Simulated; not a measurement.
# K4CuPb: from a guess to a relaxed structure, part 3 of 3

The task: take a trial cell of K4CuPb to zero force and stress.

DFT PBE, scalar-relativistic, plane waves, PAW.

## 4. Relaxation repeated from the relaxed cell

input.yaml reads:

```yaml
crystal:
  lattice:
    - [0.0, 5.0123002055, 5.0123002055]
    - [5.0123002055, 0.0, 5.0123002055]
    - [5.0123002055, 5.0123002055, 0.0]
  atoms:
    - { symbol: K, position: [0.6248390065, 0.1254829805, 0.6248390065] }
    - { symbol: K, position: [0.6248390065, 0.6248390065, 0.1254829805] }
    - { symbol: K, position: [0.6248390065, 0.6248390065, 0.6248390065] }
    - { symbol: K, position: [0.1254829805, 0.6248390065, 0.6248390065] }
    - { symbol: Cu, position: [0.25, 0.25, 0.25] }
    - { symbol: Pb, position: [0.0, 0.0, 0.0] }
basis:
  ecutwfc: 420
kpoints:
  mp_grid: { grid: [8, 8, 8] }
hamiltonian:
  xc: pbe
scf:
  occupations: { method: gaussian, width: 0.1 }
output:
  forces: true
  stress: true
  eigenvalues: true
relax:
  adjacent_minimum: "off"
  f_tol: 0.01
  max_steps: 80
  cell: { stress_tol: 0.05 }
```

Started as:

```
$ dft run input.yaml --threads 1 --pin off --max-ram 2560MiB --backend cpu --events-out ev --progress --plain --runs-dir out
```

Log, shortened:

```text
Warning: RAYON_NUM_THREADS=1 ignored (pool sized by the plan → 1); use --threads N
[...]
Pseudopotentials: kind: paw
Pseudopotential: K, paw, valence charge 9, recommended cutoff 420 eV (normal), K.paw
Pseudopotential: Cu, paw, valence charge 19, recommended cutoff 420 eV (normal), Cu.paw
Pseudopotential: Pb, paw, valence charge 14, recommended cutoff 420 eV (normal), Pb.paw
Functional definition: PBE
[...]
Crystal: 6 atoms, lattice volume = 251.850 Å³
[...]
    - [0.0, 5.0123002055, 5.0123002055]
    - [5.0123002055, 0.0, 5.0123002055]
    - [5.0123002055, 5.0123002055, 0.0]
  atoms:
    - { symbol: K, position: [0.6248390065, 0.12548298049999995, 0.6248390065] }
    - { symbol: K, position: [0.6248390065, 0.6248390065, 0.12548298049999995] }
    - { symbol: K, position: [0.6248390065, 0.6248390065, 0.6248390065] }
    - { symbol: K, position: [0.12548298049999995, 0.6248390065, 0.6248390065] }
    - { symbol: Cu, position: [0.24999999999999997, 0.24999999999999997, 0.24999999999999997] }
    - { symbol: Pb, position: [0.0, 0.0, 0.0] }
```

It took 65 s on 1 thread of Arm Neoverse V1, shared host; peak memory 0.58 GiB.

Relaxation path:

| step | E - E(step 1) (eV/cell) | largest force component (eV/Å) | pressure (GPa) | volume (Å³) |
| --- | --- | --- | --- | --- |
| 1 | 0.0000 | 0.0003 | 0.04 | 251.85 |
| 2 | 0.0000 | 0.0003 | 0.04 | 251.85 |

Step 1 is the start. Step 2 repeats the geometry before it on a plane-wave basis chosen anew for that cell, so its energy need not be comparable with the rows above.

Lengths and angles in the start's conventional setting:

|  | before | after | change |
| --- | --- | --- | --- |
| a (Å) | 10.025 | 10.025 | 0.0 % |
| b (Å) | 10.025 | 10.025 | 0.0 % |
| c (Å) | 10.025 | 10.025 | 0.0 % |
| volume (Å³/atom) | 41.97 | 41.97 | 0.0 % |
| shortest distance (Å) | 3.540 | 3.540 | 0.0 % |
| space group (0.01 Å) | F-43m | F-43m | same |

The run keeps the 24 symmetry operations of the start, so it could not have lowered the symmetry.

## 5. Summary of results

What follows sums up all 3 parts. Changes of volume or cell count from the first structure of part 1.

| quantity | value |
| --- | --- |
| symmetry at the end (tolerance 0.05 Å) | space group F-43m (No. 216) |
| conventional cell | a = 10.025 Å, b = 10.025 Å, c = 10.025 Å, α = 90.00°, β = 90.00°, γ = 90.00° |
| volume | 41.97 Å³/atom |
| energy over the elements | +0.50 eV/atom |
| gap on the mesh | none (metal) |

What this shows: The space group F-43m (No. 216) is kept, and the volume per atom grows by 22.5 % from the first guess. The formation energy is positive, so the separate elements lie lower. No finished test with a distortion of lower symmetry is shown, so the end may be a saddle point. Spin-orbit coupling is left out for Pb.
